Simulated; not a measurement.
# SrZn2As2: structure and electronic properties

Aim: for SrZn2As2, find the equilibrium cell, see whether it has a gap, which orbitals make up the states near it and how charge is shared and get the carriers' masses.

Program: an electronic-structure code. Level of theory: DFT PBE, scalar-relativistic, plane waves, PAW. These are calculated values, not measurements.

**The experiment to reproduce.**

From “Metallic behavior induced by potassium doping of the trigonal antiferromagnetic insulator EuMn2As2”, 2016, arxiv:1606.03969, for a bulk crystal of SrZn2As2: lattice constant a 4.2202 ± 0.0001 Å; lattice constant c 7.2632 ± 0.0002 Å.

The runs below are set against these values where they give the same quantity.

## (1) Starting point

It takes space group P-3m1 (No. 164, trigonal). Conventional cell: a = 4.216 Å, b = 4.216 Å, c = 7.271 Å, α = 90.00°, β = 90.00°, γ = 120.00°. Around Sr (site symmetry -3m) lie 6 As at 3.14 Å. Zn (site symmetry 3m) is surrounded by 4 As at 2.54 to 2.59 Å. As (site symmetry 3m) has 4 Zn at 2.54 to 2.59 Å and 3 Sr at 3.14 Å as nearest neighbours.

Coordinates:

```cif
data_structure
_symmetry_space_group_name_H-M 'P 1'
_symmetry_Int_Tables_number 1
_cell_length_a 4.2159
_cell_length_b 4.2159
_cell_length_c 7.2710
_cell_angle_alpha 90.000
_cell_angle_beta 90.000
_cell_angle_gamma 120.000
_cell_volume 111.92
loop_
_atom_site_label
_atom_site_type_symbol
_atom_site_fract_x
_atom_site_fract_y
_atom_site_fract_z
_atom_site_occupancy
Sr1 Sr 0.00000 0.00000 0.00000 1
Zn1 Zn 0.66667 0.33333 0.37132 1
Zn2 Zn 0.33333 0.66667 0.62868 1
As1 As 0.66667 0.33333 0.72790 1
As2 As 0.33333 0.66667 0.27210 1
```

The structure comes from the Materials Project (structure only).

## (2) Quick check of gap, pressure and forces

Input file input.yaml:

```yaml
crystal:
  lattice:
    - [4.2158774965, 0.0, 0.0]
    - [-2.1079387482, 3.6510570112, 0.0]
    - [0.0, 0.0, 7.27099062]
  atoms:
    - { symbol: Sr, position: [0.0, 0.0, 0.0] }
    - { symbol: Zn, position: [0.66666667, 0.33333333, 0.37131616] }
    - { symbol: Zn, position: [0.33333333, 0.66666667, 0.62868384] }
    - { symbol: As, position: [0.66666667, 0.33333333, 0.72789612] }
    - { symbol: As, position: [0.33333333, 0.66666667, 0.27210388] }
basis:
  ecutwfc: 420
kpoints:
  mp_grid: { grid: [6, 6, 4] }
hamiltonian:
  xc: pbe
scf:
  occupations: { method: gaussian, width: 0.1 }
output:
  forces: true
  stress: true
  eigenvalues: true
```

Started as:

```bash
$ dft run input.yaml --threads 2 --pin off --max-ram 5120MiB --backend cpu --events-out ev --progress --plain --runs-dir out
```

What it wrote, shortened:

```text
[...]
SCF converged after 8 iterations
Free energy (F): -19897.870810 eV
[...]
E sigma→0 (E₀):  -19897.870739 eV
Entropy (-TS):   -0.000142 eV (-0.028 meV/atom)
Fermi energy:    9.440088 eV
[...]
--- Forces (eV/Å), atoms counted from 1 ---
  atom   1  Sr     0.00000000    -0.00000000     0.00000000
  atom   2  Zn     0.00000000     0.00000000    -0.03348245
  atom   3  Zn    -0.00000000    -0.00000000     0.03348245
  atom   4  As     0.00000000    -0.00000000     0.14931700
  atom   5  As    -0.00000000     0.00000000    -0.14931700
[...]
--- Stress (GPa, compression-positive) ---
        1.632994      -0.000000       0.000000
       -0.000000       1.632994      -0.000000
        0.000000      -0.000000       1.363465
  P = ⅓ Tr σ = 1.5432 GPa (15.432 kbar)
--- Band table (eV; the first three rows and the last of 24) ---
[...]
```

Run time: 3.1 s. Hardware: 2 threads of Arm Neoverse V2, shared host; peak memory 0.42 GiB.

The probe gives pressure 1.5 GPa, largest force 0.15 eV/Å, gap on this mesh 0.32 eV. By this gap the next run takes a mesh of 12×12×6 and a smearing of 0.02 eV.

(Continued in part 2 of 3.)
